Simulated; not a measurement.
# InSb: a line through a two-coordinate scan

How does the energy of InSb (Pmm2, No. 25; 2 atoms in the cell) vary with equal normal strain along x and y, at engineering shear strain xy = −22.0 %?

Computed with an electronic-structure code (DFT PBE, scalar-relativistic, plane waves, PAW, unless a step's input says otherwise).

1 further run of the same task is left out (set aside as unsound or not needed). Runs told in other sessions of the task aren't counted.

### Step 1. The starting structure

It takes space group Pmm2 (No. 25, orthorhombic). The conventional cell has a = 3.091 Å, b = 6.234 Å, c = 3.091 Å, α = 90.00°, β = 90.00°, γ = 90.00°. Around In (site symmetry mm2) lie 4 In at 3.09 Å and 2 Sb at 3.12 Å. Around Sb (site symmetry mm2) lie 4 Sb at 3.09 Å and 2 In at 3.12 Å.

As a file:

```cif
data_structure
_symmetry_space_group_name_H-M 'Pmm2'
_symmetry_Int_Tables_number 25
_cell_length_a 3.0909
_cell_length_b 6.2337
_cell_length_c 3.0909
_cell_angle_alpha 90.000
_cell_angle_beta 90.000
_cell_angle_gamma 90.000
_cell_volume 59.55
loop_
_atom_site_label
_atom_site_type_symbol
_atom_site_symmetry_multiplicity
_atom_site_Wyckoff_symbol
_atom_site_fract_x
_atom_site_fract_y
_atom_site_fract_z
_atom_site_occupancy
In1 In 1 a 0.00000 0.00000 0.12418 1
Sb1 Sb 1 b 0.00000 0.50000 0.12582 1
```

It goes back to an entry of the Materials Project, which need not be the stable form.

This cell was relaxed beforehand with the same method: volume 29.78 Å³/atom, gap on the mesh none (metal).

### Step 2. Plan of the line

The energy is mapped over two homogeneous strains (x along [1 0 0], y along [0 1 0], z along [0 0 1] of the conventional cell).

First coordinate, engineering shear strain xy: 7 values from −22.0 %. Second coordinate, equal normal strain along x and y: 7 values from −11.0 %.

Nothing else is relaxed (fractional coordinates fixed). Energies count from the relaxed crystal. Points are written as (first, second).

### Step 3. Point (−22.0 %, −11.0 %)

Input file input.yaml:

```yaml
crystal:
  lattice:
    - [2.7508976468, -0.3399985856, 0.0]
    - [-0.6857118314, 5.5480320907, 0.0]
    - [0.0, 0.0, 3.0908537438]
  atoms:
    - { symbol: In, position: [0.0, 0.0, 0.1241832772] }
    - { symbol: Sb, position: [0.0, 0.5, 0.1258167228] }
basis:
  ecutwfc: 420
kpoints:
  mp_grid: { grid: [14, 8, 14] }
hamiltonian:
  xc: pbe
  pseudopotentials: { kind: paw, paw: { folder: soft_1 } }
scf:
  occupations: { method: gaussian, width: 0.15 }
output:
  forces: true
  stress: true
  eigenvalues: true
  write_density: true
  write_potential: true
  elf: true
  volumetric_format: npy
```

Started as:

```sh
dft run input.yaml --threads 2 --pin off --max-ram 4096MiB --backend cpu --events-out ev --progress --plain --runs-dir out
```

The log of the run (excerpt; [...] marks lines left out):

```text
Warning: RAYON_NUM_THREADS=2 ignored (pool sized by the plan → 2); use --threads N
[...]
Pseudopotentials: kind: paw
Pseudopotential: In, paw, valence charge 13, recommended cutoff 420 eV (normal), <dir>
Pseudopotential: Sb, paw, valence charge 15, recommended cutoff 420 eV (normal), <dir>
Functional definition: PBE
[...]
Crystal: 2 atoms, lattice volume = 46.452 Å³
Basis set: ecut = 420 eV, 905 PW (Γ), exchange–correlation on 40×80×48 points (8 copies of the dense FFT grid, shifted against one another)
Bands: 18, of which v1, the nominal top of the filled ones, is band 14 counted from 1 (13 counted from 0)
Symmetry: 2 space group operations
Space group: P2 (ITA 3), of the structure as read, at distance tolerance 3.6e-5 Å
k-points: 464 of 1568 (time reversal used)
[...]
SCF iter   1: F=—  HF=-12081.666172 eV  |F-HF|=—  |Δ(HF+E_count)|=         —  Δρ=2.46e-2  dr2=9.17e-1  ethr=3.10e-3  ⟨swp⟩=5.8  Hψ=43549  notcnv=0
[...]
SCF iter   8: F=-12081.446730 eV  HF=-12081.446730 eV  |F-HF|=1.28e-8  |Δ(HF+E_count)|=   6.40e-8  Δρ=4.85e-6  dr2=2.28e-8  ethr=3.57e-10  ⟨swp⟩=11.2  Hψ=64225  notcnv=0
[...]
SCF converged after 8 iterations
Free energy (F): -12081.446730 eV
[...]
E sigma→0 (E₀):  -12081.439801 eV
Entropy (-TS):   -0.013858 eV (-6.929 meV/atom)
Fermi energy:    13.380586 eV
[...]
--- Forces (eV/Å), atoms counted from 1 ---
  atom   1  In    -0.00000000    -0.00000000    -0.00386090
  atom   2  Sb     0.00000000     0.00000000     0.00386084
[...]
--- Stress (GPa, compression-positive) ---
       29.514577      -1.642189       0.000000
       -1.642189      28.642208       0.000000
        0.000000       0.000000       5.045153
  P = ⅓ Tr σ = 21.0673 GPa (210.673 kbar)
--- Band table (eV; the first three rows and the last of 464) ---
  k-point 0: bands = ["-16.4153", "-16.1575", "-16.0429", "-16.0403", "-16.0002", "-2.3176", "-1.9937", "-1.4334", "-1.3327", "-1.1695", "0.0860", "6.3427", "7.2334", "15.7731", "19.6866", "20.1882", "21.1688", "21.5365"]
[...]
```

Wall time 26 s (2 threads of Arm Neoverse V1, shared host); peak memory 0.63 GiB.

Density in a lattice plane of the grid's cell (edges 5.59 and 3.09 Å, at 0.000 of the third edge), which holds In and Sb.

Ten even steps from ' ' (0.09 e/Å³) to '@' (14.38 e/Å³):
```
::....                ..::..                ....
                                                
                                                
                                                
                                                
                                                
                                                
::..                  ..::..                  ..
==--::              ::==**==::              ::--
**++--..          ..==%%@@%%==..          ..--++
**++--..          ..==##@@##==..          ..--++
==--::              ::==**==::              ::--
```
Columns run along the first of these edges and rows up along the second, over one cell in 24 and 12 even steps from the bottom left corner. Atoms in the plane (fractional): In at (0.00, 0.12), Sb at (0.50, 0.13).

ELF in the same plane.

Values, 6 rows by 12 columns:
```
0.26 0.26 0.26 0.31 0.46 0.43 0.39 0.43 0.46 0.31 0.26 0.26
0.36 0.34 0.23 0.14 0.27 0.48 0.54 0.48 0.27 0.14 0.23 0.34
0.26 0.28 0.26 0.20 0.38 0.49 0.49 0.49 0.38 0.20 0.26 0.28
0.16 0.24 0.25 0.41 0.46 0.33 0.21 0.33 0.46 0.41 0.25 0.24
0.01 0.07 0.25 0.47 0.42 0.11 0.07 0.11 0.42 0.47 0.25 0.07
0.02 0.13 0.25 0.46 0.44 0.19 0.05 0.19 0.44 0.46 0.25 0.13
```
Columns run along the first of these edges and rows up along the second, over one cell in 12 and 6 even steps from the bottom left corner. Atoms in the plane (fractional): In at (0.00, 0.12), Sb at (0.50, 0.13).

Both are smooth fields of the valence electrons: close to the nuclei they are not physical.

Maxima of ELF outside the ion cores: 0.54 on the Sb–Sb line, 1.4 Å from Sb; 0.52 on the Sb–In line, 1.4 Å from Sb.

Energy on the map's scale: 456 meV/atom.

### Step 4. Grid point (−22.0 %, −7.3 %)

Edit input.yaml of step 3 so:

```diff
@@ -2,4 +2,4 @@
   lattice:
-    - [2.7508976468, -0.3399985856, 0.0]
-    - [-0.6857118314, 5.5480320907, 0.0]
+    - [2.8643335386, -0.3399985856, 0.0]
+    - [-0.6857118314, 5.7768104926, 0.0]
     - [0.0, 0.0, 3.0908537438]
@@ -21,5 +21 @@
   eigenvalues: true
-  write_density: true
-  write_potential: true
-  elf: true
-  volumetric_format: npy
```

Started as:

```sh
dft run input.yaml --threads 2 --pin off --max-ram 4096MiB --backend cpu --events-out ev --progress --plain --runs-dir out
```

The log of the run (excerpt; [...] marks lines left out):

```text
[...]
SCF converged after 8 iterations
Free energy (F): -12081.981747 eV
[...]
E sigma→0 (E₀):  -12081.975294 eV
Entropy (-TS):   -0.012905 eV (-6.453 meV/atom)
Fermi energy:    11.922758 eV
[...]
--- Forces (eV/Å), atoms counted from 1 ---
  atom   1  In     0.00000000     0.00000000    -0.00173864
  atom   2  Sb    -0.00000000     0.00000000     0.00173862
[...]
--- Stress (GPa, compression-positive) ---
       15.102206      -0.757831      -0.000000
       -0.757831      15.014892       0.000000
       -0.000000       0.000000       2.526708
  P = ⅓ Tr σ = 10.8813 GPa (108.813 kbar)
--- Band table (eV; the first three rows and the last of 464) ---
  k-point 0: bands = ["-17.5759", "-17.4018", "-17.3015", "-17.3006", "-17.2803", "-3.3956", "-3.1441", "-2.6811", "-2.6266", "-2.4961", "-0.6975", "4.9910", "6.3889", "14.9982", "17.3845", "18.8488", "19.2459", "20.3359"]
[...]
```

It took 21 s on 2 threads of Arm Neoverse V1, shared host; peak memory 0.66 GiB.

On the map this point reads 188 meV/atom.

### Step 5. Grid point (−22.0 %, −3.7 %)

Edit input.yaml of step 4 so:

```diff
@@ -2,4 +2,4 @@
   lattice:
-    - [2.8643335386, -0.3399985856, 0.0]
-    - [-0.6857118314, 5.7768104926, 0.0]
+    - [2.9774603407, -0.3399985856, 0.0]
+    - [-0.6857118314, 6.0049655202, 0.0]
     - [0.0, 0.0, 3.0908537438]
@@ -21 +21,5 @@
   eigenvalues: true
+  write_density: true
+  write_potential: true
+  elf: true
+  volumetric_format: npy
```

Started as:

```sh
dft run input.yaml --threads 2 --pin off --max-ram 4096MiB --backend cpu --events-out ev --progress --plain --runs-dir out
```

The log of the run (excerpt; [...] marks lines left out):

```text
[...]
SCF converged after 8 iterations
Free energy (F): -12082.237448 eV
[...]
E sigma→0 (E₀):  -12082.230239 eV
Entropy (-TS):   -0.014416 eV (-7.208 meV/atom)
Fermi energy:    10.603365 eV
[...]
--- Forces (eV/Å), atoms counted from 1 ---
  atom   1  In     0.00000000    -0.00000000    -0.00045994
  atom   2  Sb     0.00000000     0.00000000     0.00045987
[...]
--- Stress (GPa, compression-positive) ---
        5.854756      -0.131981       0.000000
       -0.131981       5.785955       0.000000
        0.000000       0.000000       1.451478
  P = ⅓ Tr σ = 4.3641 GPa (43.641 kbar)
--- Band table (eV; the first three rows and the last of 464) ---
  k-point 0: bands = ["-18.6245", "-18.4980", "-18.4167", "-18.4091", "-18.4027", "-4.4543", "-4.2395", "-3.8463", "-3.8304", "-3.7210", "-1.3741", "3.8056", "5.6467", "14.3010", "15.3601", "16.7777", "18.3944", "19.1378"]
[...]
```

It took 31 s on 2 threads of Arm Neoverse V1, shared host; peak memory 0.69 GiB.

Density in a lattice plane of the grid's cell (edges 6.04 and 3.09 Å, at 0.000 of the third edge), which holds In and Sb.

Ten even steps from ' ' (0.07 e/Å³) to '@' (14.33 e/Å³):
```
....                  ......                  ..
                                                
                                                
                                                
                                                
                                                
--::..              ..::--::..              ..::
**++::            ..--**%%**--..            ::++
##++--..          ..--##@@##--..          ..--++
==--::              ::==++==::              ::--
```
Columns run along the first of these edges and rows up along the second, over one cell in 24 and 10 even steps from the bottom left corner. Atoms in the plane (fractional): In at (0.00, 0.12), Sb at (0.50, 0.13).

ELF in the same plane.

Ten even steps from ' ' (0.01) to '@' (0.55):
```
--========++**%%%%##**++==++**##%%%%**++========
==============**%%%%%%%%##%%%%%%%%**============
++++++++==::::--++##%%@@@@@@%%##++--::::==++++++
******++--::::::==**%%@@@@@@%%**==::::::--++****
====++++==----==**%%@@%%%%%%@@%%**==----==++++==
============++##%%%%##******##%%%%##++==========
..::======++##@@%%##++--::--++##%%@@##++======::
    ..====++%%@@%%**::      ::**%%@@%%++====..  
    ..====++%%@@%%++::  ..  ::++%%@@%%++====..  
    ::====++%%@@%%**--..  ..--**%%@@%%++====::  
```
Columns run along the first of these edges and rows up along the second, over one cell in 24 and 10 even steps from the bottom left corner. Atoms in the plane (fractional): In at (0.00, 0.12), Sb at (0.50, 0.13).

Both are smooth fields of the valence electrons: close to the nuclei they are not physical.

Outside the cores ELF peaks at 0.55 on the Sb–In line, 1.3 Å from Sb; 0.54 on the Sb–Sb line, 1.4 Å from Sb.

That is 60 meV/atom from the zero.

### Step 6. Grid point (−22.0 %, 0.0 %)

Edit input.yaml of step 5 so:

```diff
@@ -2,4 +2,4 @@
   lattice:
-    - [2.9774603407, -0.3399985856, 0.0]
-    - [-0.6857118314, 6.0049655202, 0.0]
+    - [3.0908962324, -0.3399985856, 0.0]
+    - [-0.6857118314, 6.2337439221, 0.0]
     - [0.0, 0.0, 3.0908537438]
```

Started as:

```sh
dft run input.yaml --threads 2 --pin off --max-ram 4096MiB --backend cpu --events-out ev --progress --plain --runs-dir out
```

The log of the run (excerpt; [...] marks lines left out):

```text
Warning: RAYON_NUM_THREADS=2 ignored (pool sized by the plan → 2); use --threads N
[...]
[... 4 set-up lines as earlier in the session ...]
[...]
Crystal: 2 atoms, lattice volume = 58.834 Å³
Basis set: ecut = 420 eV, 1163 PW (Γ), exchange–correlation on 48×90×48 points (8 copies of the dense FFT grid, shifted against one another)
Bands: 18, of which v1, the nominal top of the filled ones, is band 14 counted from 1 (13 counted from 0)
[... 1 set-up line as earlier in the session ...]
Space group: P2 (ITA 3), of the structure as read, at distance tolerance 3.9e-5 Å
k-points: 464 of 1568 (time reversal used)
[...]
SCF iter   1: F=—  HF=-12082.582083 eV  |F-HF|=—  |Δ(HF+E_count)|=         —  Δρ=2.22e-2  dr2=1.40e0  ethr=3.10e-3  ⟨swp⟩=5.7  Hψ=42380  notcnv=0
[...]
SCF iter   8: F=-12082.315367 eV  HF=-12082.315367 eV  |F-HF|=3.25e-9  |Δ(HF+E_count)|=   1.61e-7  Δρ=4.03e-6  dr2=1.24e-8  ethr=3.57e-10  ⟨swp⟩=11.5  Hψ=64559  notcnv=0
[...]
SCF converged after 8 iterations
Free energy (F): -12082.315367 eV
[...]
E sigma→0 (E₀):  -12082.308128 eV
Entropy (-TS):   -0.014477 eV (-7.238 meV/atom)
Fermi energy:    9.480144 eV
[...]
--- Forces (eV/Å), atoms counted from 1 ---
  atom   1  In     0.00000000     0.00000000     0.00028075
  atom   2  Sb    -0.00000000     0.00000000    -0.00028076
[...]
--- Stress (GPa, compression-positive) ---
        0.618981       0.324432       0.000000
        0.324432       0.375591       0.000000
        0.000000       0.000000      -0.225438
  P = ⅓ Tr σ = 0.2564 GPa (2.564 kbar)
--- Band table (eV; the first three rows and the last of 464) ---
  k-point 0: bands = ["-19.6241", "-19.5121", "-19.4480", "-19.4467", "-19.4417", "-5.4301", "-5.2253", "-4.9038", "-4.8891", "-4.8037", "-2.0094", "2.7803", "4.9824", "13.5367", "13.6254", "14.9332", "17.3003", "17.4508"]
[...]
```

Run time: 34 s. Hardware: 2 threads of Arm Neoverse V1, shared host; peak memory 0.71 GiB.

That is 21 meV/atom from the zero.

### Step 7. Point (−22.0 %, 3.7 %)

Edit input.yaml of step 6 so:

```diff
@@ -2,4 +2,4 @@
   lattice:
-    - [3.0908962324, -0.3399985856, 0.0]
-    - [-0.6857118314, 6.2337439221, 0.0]
+    - [3.2043321241, -0.3399985856, 0.0]
+    - [-0.6857118314, 6.462522324, 0.0]
     - [0.0, 0.0, 3.0908537438]
@@ -21,5 +21 @@
   eigenvalues: true
-  write_density: true
-  write_potential: true
-  elf: true
-  volumetric_format: npy
```

Started as:

```sh
dft run input.yaml --threads 2 --pin off --max-ram 4096MiB --backend cpu --events-out ev --progress --plain --runs-dir out
```

The log of the run (excerpt; [...] marks lines left out):

```text
Warning: RAYON_NUM_THREADS=2 ignored (pool sized by the plan → 2); use --threads N
[...]
[... 4 set-up lines as earlier in the session ...]
[...]
Crystal: 2 atoms, lattice volume = 63.285 Å³
Basis set: ecut = 420 eV, 1241 PW (Γ), exchange–correlation on 48×90×48 points (8 copies of the dense FFT grid, shifted against one another)
Bands: 18, of which v1, the nominal top of the filled ones, is band 14 counted from 1 (13 counted from 0)
[... 1 set-up line as earlier in the session ...]
Space group: P2 (ITA 3), of the structure as read, at distance tolerance 4.0e-5 Å
k-points: 464 of 1568 (time reversal used)
[...]
SCF iter   1: F=—  HF=-12082.558427 eV  |F-HF|=—  |Δ(HF+E_count)|=         —  Δρ=2.11e-2  dr2=1.45e0  ethr=3.10e-3  ⟨swp⟩=5.7  Hψ=42308  notcnv=0
[...]
SCF iter   8: F=-12082.284581 eV  HF=-12082.284581 eV  |F-HF|=1.16e-8  |Δ(HF+E_count)|=   3.18e-7  Δρ=5.81e-6  dr2=2.23e-8  ethr=3.57e-10  ⟨swp⟩=7.6  Hψ=41389  notcnv=0
[...]
SCF converged after 8 iterations
Free energy (F): -12082.284581 eV
[...]
E sigma→0 (E₀):  -12082.277568 eV
Entropy (-TS):   -0.014026 eV (-7.013 meV/atom)
Fermi energy:    8.504988 eV
[...]
--- Forces (eV/Å), atoms counted from 1 ---
  atom   1  In     0.00000000     0.00000000     0.00065411
  atom   2  Sb     0.00000000     0.00000000    -0.00065408
[...]
--- Stress (GPa, compression-positive) ---
       -2.480969       0.585664      -0.000000
        0.585664      -2.635944       0.000000
       -0.000000       0.000000      -1.808526
  P = ⅓ Tr σ = -2.3085 GPa (-23.085 kbar)
--- Band table (eV; the first three rows and the last of 464) ---
  k-point 0: bands = ["-20.5666", "-20.4431", "-20.4145", "-20.3959", "-20.3954", "-6.3221", "-6.1127", "-5.8643", "-5.8229", "-5.7639", "-2.6148", "1.8908", "4.3858", "11.9019", "12.9744", "13.2947", "15.6295", "16.1828"]
[...]
```

Wall time 26 s (2 threads of Arm Neoverse V1, shared host); peak memory 0.75 GiB.

That is 37 meV/atom from the zero.

### Step 8. The run at (−22.0 %, 7.3 %)

Edit input.yaml of step 7 so:

```diff
@@ -2,4 +2,4 @@
   lattice:
-    - [3.2043321241, -0.3399985856, 0.0]
-    - [-0.6857118314, 6.462522324, 0.0]
+    - [3.3174589262, -0.3399985856, 0.0]
+    - [-0.6857118314, 6.6906773516, 0.0]
     - [0.0, 0.0, 3.0908537438]
```

Started as:

```sh
dft run input.yaml --threads 2 --pin off --max-ram 4096MiB --backend cpu --events-out ev --progress --plain --runs-dir out
```

The log of the run (excerpt; [...] marks lines left out):

```text
[...]
SCF converged after 8 iterations
Free energy (F): -12082.181109 eV
[...]
E sigma→0 (E₀):  -12082.173575 eV
Entropy (-TS):   -0.015069 eV (-7.534 meV/atom)
Fermi energy:    7.605783 eV
[...]
--- Forces (eV/Å), atoms counted from 1 ---
  atom   1  In     0.00000000     0.00000000     0.00077261
  atom   2  Sb    -0.00000000     0.00000000    -0.00077259
[...]
--- Stress (GPa, compression-positive) ---
       -4.786192       0.653467      -0.000000
        0.653467      -4.391537       0.000000
       -0.000000       0.000000      -2.212130
  P = ⅓ Tr σ = -3.7966 GPa (-37.966 kbar)
--- Band table (eV; the first three rows and the last of 464) ---
  k-point 0: bands = ["-21.3874", "-21.2613", "-21.2507", "-21.2296", "-21.2237", "-7.1768", "-6.9578", "-6.7683", "-6.7043", "-6.6637", "-3.1581", "1.0853", "3.8521", "10.4780", "11.8352", "12.3947", "14.0829", "14.8560"]
[...]
```

It took 27 s on 2 threads of Arm Neoverse V1, shared host; peak memory 0.78 GiB.

Energy on the map's scale: 88 meV/atom.

### Step 9. Grid point (−22.0 %, 11.0 %)

Edit input.yaml of step 8 so:

```diff
@@ -2,4 +2,4 @@
   lattice:
-    - [3.3174589262, -0.3399985856, 0.0]
-    - [-0.6857118314, 6.6906773516, 0.0]
+    - [3.430894818, -0.3399985856, 0.0]
+    - [-0.6857118314, 6.9194557535, 0.0]
     - [0.0, 0.0, 3.0908537438]
```

Started as:

```sh
dft run input.yaml --threads 2 --pin off --max-ram 4096MiB --backend cpu --events-out ev --progress --plain --runs-dir out
```

The log of the run (excerpt; [...] marks lines left out):

```text
[...]
SCF converged after 8 iterations
Free energy (F): -12082.028999 eV
[...]
E sigma→0 (E₀):  -12082.020709 eV
Entropy (-TS):   -0.016580 eV (-8.290 meV/atom)
Fermi energy:    6.802403 eV
[...]
--- Forces (eV/Å), atoms counted from 1 ---
  atom   1  In     0.00000000     0.00000000     0.00073074
  atom   2  Sb    -0.00000000     0.00000000    -0.00073070
[...]
--- Stress (GPa, compression-positive) ---
       -6.049269       0.638153      -0.000000
        0.638153      -5.187482       0.000000
       -0.000000       0.000000      -2.509713
  P = ⅓ Tr σ = -4.5822 GPa (-45.822 kbar)
--- Band table (eV; the first three rows and the last of 464) ---
  k-point 0: bands = ["-22.1303", "-22.0058", "-22.0038", "-21.9853", "-21.9730", "-7.9667", "-7.7419", "-7.5979", "-7.5146", "-7.4850", "-3.6681", "0.3630", "3.3663", "9.2120", "10.5282", "11.8525", "12.6658", "13.5930"]
[...]
```

Run time: 30 s. Hardware: 2 threads of Arm Neoverse V1, shared host; peak memory 0.81 GiB.

On the map this point reads 164 meV/atom.

### Step 10. The line in numbers

| equal normal strain along x and y (%) | step | energy (meV/atom) | slope (meV/atom per %) | pressure (GPa) |
| --- | --- | --- | --- | --- |
| −11.0 | 3 | 456 | −96 | 21.1 |
| −7.3 | 4 | 188 | −52 | 10.9 |
| −3.7 | 5 | 60 | −21 | 4.4 |
| 0.0 | 6 | 21 | −2 | 0.3 |
| 3.7 | 7 | 37 | 10 | −2.3 |
| 7.3 | 8 | 88 | 18 | −3.8 |
| 11.0 | 9 | 164 | 23 | −4.6 |

Energies count from the relaxed crystal. Slopes come from the forces (and the stress, where the cell changes), not from differences of energies.

**Reading.** Of the points computed the energy is lowest at 0.0 %, 21 meV/atom from the zero. A fit to energies and slopes at the lowest point and its two neighbours puts the minimum at 0.53 %, with a curvature of about 3.6 meV/atom per %². Divided by the reference volume, that is a stiffness of about 200 GPa for this pattern of strain, with the ions clamped. The well is lopsided: two grid steps out, the energy rises by 167 meV/atom towards smaller values and 67 meV/atom towards larger ones. The highest point computed, at −11.0 %, lies 434 meV/atom above the lowest. This is one cut through a surface in two coordinates; the map's lowest point lies off it. A rigid map gives upper bounds: relaxing the other coordinates can only lower a point. The runs treat Sb without spin-orbit coupling.
